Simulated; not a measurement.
# K on W (Tungsten) (710)

The task, for W (Tungsten): cut and relax a (710) slab, then compare the adsorption sites of K.

Program: an electronic-structure code. Level of theory: DFT PBE+D3(BJ), scalar-relativistic, plane waves, PAW. These are calculated values, not measurements.

1 further run of the same task is left out (set aside as unsound or not needed).

### Step 1. Starting point

The structure is cubic, space group Im-3m (No. 229). The conventional cell has a = 3.159 Å, b = 3.159 Å, c = 3.159 Å, α = 90.00°, β = 90.00°, γ = 90.00°. W (site symmetry m-3m) is surrounded by 8 W at 2.74 Å.

As a file:

```
W
1.0
    -1.57974    1.57974    1.57974
     1.57974   -1.57974    1.57974
     1.57974    1.57974   -1.57974
W
1
Direct
  0.00000 0.00000 0.00000
```

This cell was relaxed beforehand with the same method: volume 15.77 Å³/atom, gap on the mesh none (metal).

### Step 2. The slab

Planes are indexed in the bulk's conventional cell (Im-3m (No. 229)), a = 3.159 Å, b = 3.159 Å, c = 3.159 Å, α = 90.00°, β = 90.00°, γ = 90.00°.

A (710) slab, 7.1 Å thick as cut, with 17 Å of vacuum, in a 2×1 surface cell; its outer planes are W (top) and W (bottom).

The slab as cut. Layers, bottom to top:

| plane | atoms per cell | height over the lowest (Å) |
| --- | --- | --- |
| 1 | W2 | 0.00 |
| 2 | W2 | 0.45 |
| 3 | W2 | 0.89 |
| 4 | W2 | 1.34 |
| 5 | W2 | 1.79 |
| 6 | W2 | 2.23 |
| 7 | W2 | 2.68 |
| 8 | W2 | 3.13 |
| 9 | W2 | 3.57 |
| 10 | W2 | 4.02 |
| 11 | W2 | 4.47 |
| 12 | W2 | 4.92 |
| 13 | W2 | 5.36 |
| 14 | W2 | 5.81 |
| 15 | W2 | 6.26 |
| 16 | W2 | 6.70 |
| 17 | W2 | 7.15 |

### Step 3. The clean surface, relaxed

The input, input.yaml:

```yaml
crystal:
  lattice:
    - [6.3189793556, 0.0, 0.0]
    - [-1.5797448389, 11.1704828812, 0.0]
    - [0.0, 0.0, 24.149109044]
  atoms:
    - { symbol: W, position: [0.07, 0.28, 0.3519798592] }
    - { symbol: W, position: [0.57, 0.28, 0.3519798592] }
    - { symbol: W, position: [0.14, 0.56, 0.3704823768] }
    - { symbol: W, position: [0.64, 0.56, 0.3704823768] }
    - { symbol: W, position: [0.21, 0.84, 0.3889848944] }
    - { symbol: W, position: [0.71, 0.84, 0.3889848944] }
    - { symbol: W, position: [0.28, 0.12, 0.407487412] }
    - { symbol: W, position: [0.78, 0.12, 0.407487412] }
    - { symbol: W, position: [0.35, 0.4, 0.4259899296] }
    - { symbol: W, position: [0.85, 0.4, 0.4259899296] }
    - { symbol: W, position: [0.42, 0.68, 0.4444924472] }
    - { symbol: W, position: [0.92, 0.68, 0.4444924472] }
    - { symbol: W, position: [0.49, 0.96, 0.4629949648] }
    - { symbol: W, position: [0.99, 0.96, 0.4629949648] }
    - { symbol: W, position: [0.56, 0.24, 0.4814974824] }
    - { symbol: W, position: [0.06, 0.24, 0.4814974824] }
    - { symbol: W, position: [0.63, 0.52, 0.5] }
    - { symbol: W, position: [0.13, 0.52, 0.5] }
    - { symbol: W, position: [0.7, 0.8, 0.5185025176] }
    - { symbol: W, position: [0.2, 0.8, 0.5185025176] }
    - { symbol: W, position: [0.77, 0.08, 0.5370050352] }
    - { symbol: W, position: [0.27, 0.08, 0.5370050352] }
    - { symbol: W, position: [0.84, 0.36, 0.5555075528] }
    - { symbol: W, position: [0.34, 0.36, 0.5555075528] }
    - { symbol: W, position: [0.91, 0.64, 0.5740100704] }
    - { symbol: W, position: [0.41, 0.64, 0.5740100704] }
    - { symbol: W, position: [0.98, 0.92, 0.592512588] }
    - { symbol: W, position: [0.48, 0.92, 0.592512588] }
    - { symbol: W, position: [0.05, 0.2, 0.6110151056] }
    - { symbol: W, position: [0.55, 0.2, 0.6110151056] }
    - { symbol: W, position: [0.12, 0.48, 0.6295176232] }
    - { symbol: W, position: [0.62, 0.48, 0.6295176232] }
    - { symbol: W, position: [0.19, 0.76, 0.6480201408] }
    - { symbol: W, position: [0.69, 0.76, 0.6480201408] }
basis:
  ecutwfc: 420
kpoints:
  mp_grid: { grid: [5, 3, 1] }
hamiltonian:
  xc: pbe
  dispersion: d3bj
scf:
  occupations: { method: gaussian, width: 0.1 }
output:
  forces: true
  eigenvalues: true
relax:
  adjacent_minimum: "off"
  f_tol: 0.03
  max_steps: 70
  constraints: [{ sites: [0, 1, 2, 3, 4, 5, 6, 7, 8, 9, 10, 11, 12, 13, 14, 15] }]
efield:
  axis: 3
  dipole_correction: true
```

The run is started by

```console
> dft run input.yaml --threads 8 --pin off --max-ram 22528MiB --backend cpu --events-out ev --progress --plain --runs-dir out
```

Log:

```text
Warning: RAYON_NUM_THREADS=8 ignored (pool sized by the plan → 8); use --threads N
Engine: dft, x86_64-unknown-linux-gnu
Pseudopotentials: kind: paw
Pseudopotential: W, paw, valence charge 14, recommended cutoff 420 eV (normal), W.paw
Functional definition: PBE
  parameter kappa = 0.804
  parameter beta = 0.06672455060314922
  exchange = pbe_x(kappa = kappa, mu = beta*pi^2/3)
  correlation = pbe_c(beta = beta)
Crystal: 34 atoms, lattice volume = 1704.590 Å³
Basis set: ecut = 420 eV, 33361 PW (Γ), exchange–correlation on 90×160×324 points (8 copies of the dense FFT grid, shifted against one another)
Bands: 286, of which v1, the nominal top of the filled ones, is band 238 counted from 1 (237 counted from 0)
Symmetry: 2 space group operations
k-points: 8 of 15 (time reversal used)
Non-local potential: W, projectors of the file, l = 0: 3, l = 1: 2, l = 2: 2, l = 3: 1
PAW form: soft (Blöchl's): semilocal exchange-correlation on the pseudo side does not see the compensation charge
PAW one-centre angular grid: W, 590 points (default); XC on 64 Gauss nodes
Initial density: superposition of atomic densities (neutral atoms: chi_scale 0, normalization atom), corrected by the library's trained network
Initial wavefunctions: pseudopotential atomic-orbital guess
Functional: x = pbe(κ = 0.804, μ = 0.2195149727645171), c = pbe(β = 0.06672455060314922)
SCF iter   1: F=—  HF=-353062.744392 eV  |F-HF|=—  |Δ(HF+E_count)|=         —  Δρ=5.91e-3  dr2=4.48e0  ethr=1.77e-3  p=0.000 e·Å  D=3.79e-13 V/Å  ΔV_dip=-0.00 eV  dr2_dipole=1.07e-9  V_vac-E_F(+/−)=4.32/4.32 eV  ⟨swp⟩=12.0  Hψ=12328  notcnv=0
efield: sawtooth ramp at fractional position 0.9500 (placed from the atoms, in the widest stretch of the axis that holds none; the zero of the levels goes with the place), width 0.1000; the density the first Hamiltonian is built on has a dipole p = 0.000 e·Å; the dipole correction subtracts the counter field D = 3.79e-13 V/Å, which shifts the + side's vacuum level by -0.00 eV against the − side's; the planar-averaged density in the ramp window peaks in size at 8.4e-6 e/Å³
preconditioner: auto → LDOS  [metal: Δε(μ)=0.007 eV  Ē_g=4.173 eV  σ=0.100 eV  W_gap=0.04  n_scr=308 (ndim 8)  ℏωp=12.8 eV  f_vac=0.585  D(μ)=40.25/eV (n_scr^D=232)  β→1.0]
SCF iter   2: F=—  HF=-353062.544043 eV  |F-HF|=—  |Δ(HF+E_count)|=   2.00e-1  Δρ=2.98e-3  dr2=4.58e-1  ethr=9.42e-4  p=-0.000 e·Å  D=-1.59e-6 V/Å  ΔV_dip=0.00 eV  dr2_dipole=3.58e-7  V_vac-E_F(+/−)=4.11/4.11 eV  ⟨swp⟩=2.6  Hψ=2951  notcnv=0  defer=248
SCF iter   3: F=—  HF=-353062.511670 eV  |F-HF|=—  |Δ(HF+E_count)|=   3.24e-2  Δρ=9.27e-4  dr2=5.60e-2  ethr=9.63e-5  p=-0.000 e·Å  D=-8.85e-6 V/Å  ΔV_dip=0.00 eV  dr2_dipole=5.71e-8  V_vac-E_F(+/−)=4.15/4.15 eV  ⟨swp⟩=2.4  Hψ=3047  notcnv=0  defer=248
SCF iter   4: F=—  HF=-353062.508343 eV  |F-HF|=—  |Δ(HF+E_count)|=   3.33e-3  Δρ=2.34e-4  dr2=2.62e-3  ethr=1.18e-5  p=-0.000 e·Å  D=-7.59e-6 V/Å  ΔV_dip=0.00 eV  dr2_dipole=2.49e-9  V_vac-E_F(+/−)=4.13/4.13 eV  ⟨swp⟩=2.5  Hψ=2971  notcnv=0  defer=248
SCF iter   5: F=—  HF=-353062.507689 eV  |F-HF|=—  |Δ(HF+E_count)|=   6.54e-4  Δρ=8.61e-5  dr2=2.83e-4  ethr=5.50e-7  p=-0.000 e·Å  D=-5.79e-6 V/Å  ΔV_dip=0.00 eV  dr2_dipole=2.17e-8  V_vac-E_F(+/−)=4.12/4.12 eV  ⟨swp⟩=3.0  Hψ=3509  notcnv=0  defer=152
SCF iter   6: F=-353062.507728 eV  HF=-353062.507726 eV  |F-HF|=2.54e-6  |Δ(HF+E_count)|=   3.65e-5  Δρ=2.47e-5  dr2=2.16e-5  ethr=4.73e-9  p=-0.000 e·Å  D=-4.70e-6 V/Å  ΔV_dip=0.00 eV  dr2_dipole=1.47e-9  V_vac-E_F(+/−)=4.12/4.12 eV  ⟨swp⟩=15.9  Hψ=13077  notcnv=0
WARN: dispersion: an atom stands within reach of a switch of its C6 between two reference coordination numbers of its element: through that C6 alone, e_disp changes by 0.025 eV or more while the distances to its neighbours run over a stretch of 0.05 Å that contains this geometry (sites counted from 0 in the run's list of atoms or, in a supercell that it derives, in that cell's: here a list of 34) — site 0 (W): coordination number 6.566 (about 6.26 to 6.87 with every neighbour 0.05 Å farther or nearer), switch near 6.422 between the references 10.915 (weight 1.00) and 1.929 (weight 0.00), e_disp changing by some 0.11 eV; site 1 (W): coordination number 6.566 (about 6.26 to 6.87 with every neighbour 0.05 Å farther or nearer), switch near 6.422 between the references 10.915 (weight 1.00) and 1.929 (weight 0.00), e_disp changing by some 0.11 eV; site 32 (W): coordination number 6.566 (about 6.26 to 6.87 with every neighbour 0.05 Å farther or nearer), switch near 6.422 between the references 10.915 (weight 1.00) and 1.929 (weight 0.00), e_disp changing by some 0.11 eV; site 33 (W): coordination number 6.566 (about 6.26 to 6.87 with every neighbour 0.05 Å farther or nearer), switch near 6.422 between the references 10.915 (weight 1.00) and 1.929 (weight 0.00), e_disp changing by some 0.11 eV; some 0.46 eV in sum. This is how the published method behaves, and the energy and the forces stay consistent. Where you compare this geometry's total energy with another's, compare their components.e_disp too, and, where the geometries are yours to choose, keep both on one side of the switch, which a site's coordination number tells: a relaxation that ends in reach of it can search the other side under relax.adjacent_minimum: search, except where no move that the cell, the constraints and the symmetry allow carries the atom there
SCF 1 converged in 6 iterations: F = -353062.507728 eV  dr2 = 2.16e-5
relax step   1: F+E_penalty+E_count = -353062.50772843 eV  Δ(F+E_penalty+E_count) = +0.000e0 eV  max|allowed force component| = 2.135e0 eV/Å  Δτ_max = 0.0000 Å  (6 SCF iters, dr2 threshold 2.25e-5 eV, accepted)
[... 13 lines left out ...]
relax step   2: F+E_penalty+E_count = -353063.22116523 eV  Δ(F+E_penalty+E_count) = -7.134e-1 eV  max|allowed force component| = 1.526e0 eV/Å  Δτ_max = 0.1949 Å  (6 SCF iters, dr2 threshold 1.00e-4 eV, accepted)
[... 26 lines left out ...]
relax step   4: F+E_penalty+E_count = -353063.50903065 eV  Δ(F+E_penalty+E_count) = +8.979e-3 eV  max|allowed force component| = 3.188e-1 eV/Å  Δτ_max = 0.0913 Å  (8 SCF iters, dr2 threshold 2.72e-6 eV, rejected (line search))
[... 25 lines left out ...]
relax step   6: F+E_penalty+E_count = -353063.55108931 eV  Δ(F+E_penalty+E_count) = -2.153e-3 eV  max|allowed force component| = 6.705e-2 eV/Å  Δτ_max = 0.0080 Å  (7 SCF iters, accepted)
[... 19 lines left out ...]
relax step   8: F+E_penalty+E_count = -353063.55211538 eV  Δ(F+E_penalty+E_count) = -2.444e-7 eV  max|allowed force component| = 1.203e-2 eV/Å  Δτ_max = 0.0000 Å  (3 SCF iters, accepted)
dispersion: the relaxed geometry stands within reach of a switch of an atom's C6, across which e_disp changes (each atom's share, over what another start of this relaxation can change, counted as every distance, on this fixed cell: site 30 (W), some 0.13 eV, crossed with farther neighbours; site 31 (W), some 0.13 eV, crossed with farther neighbours; site 32 (W), some 0.12 eV, crossed with farther neighbours; site 33 (W), some 0.12 eV, crossed with farther neighbours; some 0.50 eV in sum): a start on the other side of the switch can end at another minimum, lower or higher, and the walk did not compare the two: the deck asks for no search across the switch (relax.adjacent_minimum is not search) (hamiltonian.dispersion, Limitations)
SCF converged after 3 iterations
Free energy (F): -353063.552115 eV
Harris-Foulkes:  -353063.552115 eV  (|F-HF|=2.15e-9)
Internal energy: -353063.343326 eV  (E = F + TS)
E sigma→0 (E₀):  -353063.447721 eV
Entropy (-TS):   -0.208790 eV (-6.141 meV/atom)
Fermi energy:    4.398456 eV
Dipole field:    D = 0.000634 V/Å  (p = 0.005971 e·Å, saw-weighted, corrected)
Work function:   Φ+ = 4.1026 eV   Φ− = 4.1179 eV
Levels:          The Fermi level and band energies are counted from a zero that moves with the ramp; work functions are not
--- Per-component energies (eV) ---
  E_band       = -11306.947286
  E_kinetic    = 15228.482589
  E_local      = -572905.451994  (includes V_loc(G=0)·N_el)
  E_nonlocal   = 55.614392
  E_hartree    = 279310.044282
  E_xc         = -9026.859029
  E_vxc        = -8054.100181  (∫ρ·V_xc dr)
  E_paw        = -291128.342266  (= ΣΔE_a)
  E_vpaw       = -4251.577891  (= ΣTr[D̂ρ^β])
  E_aug_tail   = -0.001987  (compensation charges beyond the density's cutoff)
  E_efield     = 0.000002  (sawtooth field / dipole correction)
  E_vefield    = 0.005351  (∫n·V_field dr)
  E_ewald      = 225418.789434
  E_disp       = -15.618748  (pairwise vdW)
  E_smearing   = -0.208790  (= −TS)
  E_closure    = 0.000000  (closes the sum)
  Σ components = -353063.552115   (vs F -353063.552115, Δ=0.00e0)
--- Forces (eV/Å), atoms counted from 1 ---
  atom   1  W      0.00190926    -0.03287013     1.99714459
  atom   2  W      0.00190926    -0.03287013     1.99714459
  atom   3  W      0.00478841    -0.29335833     1.39797452
  atom   4  W      0.00478841    -0.29335833     1.39797452
  atom   5  W     -0.01747166    -0.21418848     1.36710619
  atom   6  W     -0.01747166    -0.21418848     1.36710619
  atom   7  W      0.00879890     0.46518303    -0.58378794
  atom   8  W      0.00879890     0.46518303    -0.58378794
  atom   9  W      0.00343262     0.00159650    -1.29726425
  atom  10  W      0.00343262     0.00159650    -1.29726425
  atom  11  W     -0.00414809     0.19979577    -1.46555308
  atom  12  W     -0.00414809     0.19979577    -1.46555308
  atom  13  W     -0.00622716     0.07386167    -0.83290385
  atom  14  W     -0.00622716     0.07386167    -0.83290385
  atom  15  W      0.00899411    -0.20137257    -0.57133584
  atom  16  W      0.00899411    -0.20137257    -0.57133584
  atom  17  W      0.00006281    -0.00341233    -0.00543002
  atom  18  W      0.00006281    -0.00341233    -0.00543002
  atom  19  W     -0.00001658     0.00076647     0.00076245
  atom  20  W     -0.00001658     0.00076647     0.00076245
  atom  21  W     -0.00164649     0.00396297    -0.00832200
  atom  22  W     -0.00164649     0.00396297    -0.00832200
  atom  23  W     -0.00006394     0.00498873    -0.00377838
  atom  24  W     -0.00006394     0.00498873    -0.00377838
  atom  25  W     -0.00002835    -0.01113196     0.00122069
  atom  26  W     -0.00002835    -0.01113196     0.00122069
  atom  27  W      0.00058951     0.00309518     0.00686042
  atom  28  W      0.00058951     0.00309518     0.00686042
  atom  29  W      0.00068372    -0.00359399     0.00711967
  atom  30  W      0.00068372    -0.00359399     0.00711967
  atom  31  W     -0.00090231    -0.00533155    -0.00270167
  atom  32  W     -0.00090231    -0.00533155    -0.00270167
  atom  33  W      0.00124536     0.01202747    -0.00710813
  atom  34  W      0.00124536     0.01202747    -0.00710813
  max |Σ_I F_I| component: 3.69e-5 eV/Å
--- Band table (eV; the first three rows and the last of 8) ---
[... 4 lines left out ...]
--- Relaxed structure (8 steps of the walk, 7 accepted, 0 SCFs on fresh bases) ---
  F+E_penalty+E_count = -353063.55211538 eV   max|allowed force component| = 1.203e-2 eV/Å
  atoms:
    - { symbol: W, position: [0.07, 0.28, 0.3519798592] }
    - { symbol: W, position: [0.57, 0.28, 0.3519798592] }
    - { symbol: W, position: [0.14, 0.56, 0.3704823768] }
    - { symbol: W, position: [0.6400000000000001, 0.56, 0.3704823768] }
    - { symbol: W, position: [0.20999999999999996, 0.8399999999999999, 0.3889848944] }
    - { symbol: W, position: [0.71, 0.8399999999999999, 0.3889848944] }
    - { symbol: W, position: [0.28, 0.12, 0.407487412] }
    - { symbol: W, position: [0.78, 0.12, 0.407487412] }
    - { symbol: W, position: [0.3499999999999999, 0.4, 0.42598992960000004] }
    - { symbol: W, position: [0.85, 0.4, 0.42598992960000004] }
    - { symbol: W, position: [0.42, 0.68, 0.44449244720000003] }
    - { symbol: W, position: [0.92, 0.68, 0.44449244720000003] }
    - { symbol: W, position: [0.49, 0.96, 0.4629949648000001] }
    - { symbol: W, position: [0.99, 0.96, 0.4629949648000001] }
    - { symbol: W, position: [0.56, 0.24, 0.48149748240000007] }
    - { symbol: W, position: [0.06, 0.24, 0.48149748240000007] }
    - { symbol: W, position: [0.6298501903897932, 0.5196345799610984, 0.4991200809901329] }
    - { symbol: W, position: [0.1298501903897932, 0.5196345799610984, 0.4991200809901329] }
    - { symbol: W, position: [0.6999303834191081, 0.800408504985839, 0.5185604546941359] }
    - { symbol: W, position: [0.1999303834191082, 0.800408504985839, 0.5185604546941359] }
    - { symbol: W, position: [0.7695041095805806, 0.07775142677805595, 0.5386842901299767] }
    - { symbol: W, position: [0.2695041095805805, 0.07775142677805595, 0.5386842901299767] }
    - { symbol: W, position: [0.8396306784973061, 0.3582730564237127, 0.5575200757263349] }
    - { symbol: W, position: [0.3396306784973061, 0.3582730564237127, 0.5575200757263349] }
    - { symbol: W, position: [0.9094400815205576, 0.6383138249428821, 0.5744671122594502] }
    - { symbol: W, position: [0.4094400815205578, 0.6383138249428821, 0.5744671122594502] }
    - { symbol: W, position: [0.9787679596864919, 0.9168280267881945, 0.5942114989253614] }
    - { symbol: W, position: [0.4787679596864919, 0.9168280267881945, 0.5942114989253614] }
    - { symbol: W, position: [0.05010324038648127, 0.19858185278395624, 0.6055009364890408] }
    - { symbol: W, position: [0.5501032403864813, 0.19858185278395624, 0.6055009364890408] }
    - { symbol: W, position: [0.12041975053206762, 0.4845499695443798, 0.6244552033972662] }
    - { symbol: W, position: [0.6204197505320675, 0.4845499695443798, 0.6244552033972662] }
    - { symbol: W, position: [0.1904935182402609, 0.7619796485800905, 0.6410963250232184] }
    - { symbol: W, position: [0.6904935182402607, 0.7619796485800905, 0.6410963250232184] }
```

It took 4.8 min on 8 threads of Intel Xeon 6975P-C (Granite Rapids), shared host; peak memory 14 GiB.

Step by step:

| step | energy from step 1 (eV/cell) | largest force component (eV/Å) |
| --- | --- | --- |
| 1 | 0.0000 | 2.1348 |
| 2 | -0.7134 | 1.5260 |
| 3 | -1.0103 | 0.2085 |
| 4 | -1.0013 | 0.3188 |
| 5 | -1.0412 | 0.1145 |
| 6 | -1.0434 | 0.0671 |
| 7 | -1.0444 | 0.0123 |
| 8 | -1.0444 | 0.0120 |

Step 1 is the start. Step 4 was tried and not accepted.

A dipole layer in the vacuum cancels the field that periodic copies would set up if the slab's two faces differ.

Atoms 1, 2, 3, 4, 5, 6, 7, 8, 9, 10, 11, 12, 13, 14, 15, 16 (counted from 1; the input counts from 0) are held at their places.

Read from this run: work function 4.10 eV (top face), 4.12 eV (bottom face); dipole along +c 0.006 e·Å per cell.

Plane-averaged electrostatic potential energy of an electron across the slab, counted from the Fermi level:

z (Å), V (eV) and a bar:
```
     2.68       4.12 ##############################
     2.98       4.12 ##############################
     3.58       4.12 ##############################
     3.88       4.12 ##############################
     4.17       4.12 ##############################
     4.47       4.12 ##############################
     5.07       4.11 ##############################
     5.37       4.10 ##############################
     5.66       4.09 ##############################
     6.26       3.99 ##############################
     6.56       3.88 ##############################
     6.86       3.65 #############################
     7.16       3.20 ############################
     7.75       0.53 ########################
     8.05      -2.29 ###################
     8.35      -5.68 ##############
     8.94     -10.88 #####
     9.24     -11.84 ####
     9.54     -12.17 ###
     9.84     -12.29 ###
    10.43     -12.51 ##
    10.73     -12.59 ##
    11.03     -12.70 ##
    11.63     -12.74 ##
    11.93     -12.62 ##
    12.22     -12.38 ###
    12.52     -12.18 ###
    13.12     -12.45 ###
    13.42     -12.73 ##
    13.71     -13.18 #
    14.31     -14.01 
    14.61     -13.90 
    14.91     -13.10 ##
    15.20     -10.99 #####
    15.80      -4.20 ################
    16.10      -0.82 ######################
    16.40       1.58 ##########################
    16.99       3.45 #############################
    17.29       3.76 #############################
    17.59       3.93 ##############################
    17.89       4.01 ##############################
    18.48       4.08 ##############################
    18.78       4.09 ##############################
    19.08       4.10 ##############################
    19.68       4.10 ##############################
    19.98       4.10 ##############################
    20.27       4.10 ##############################
    20.57       4.10 ##############################
    21.17       4.10 ##############################
    21.47       4.10 ##############################
```

[end of part 1 of 4]
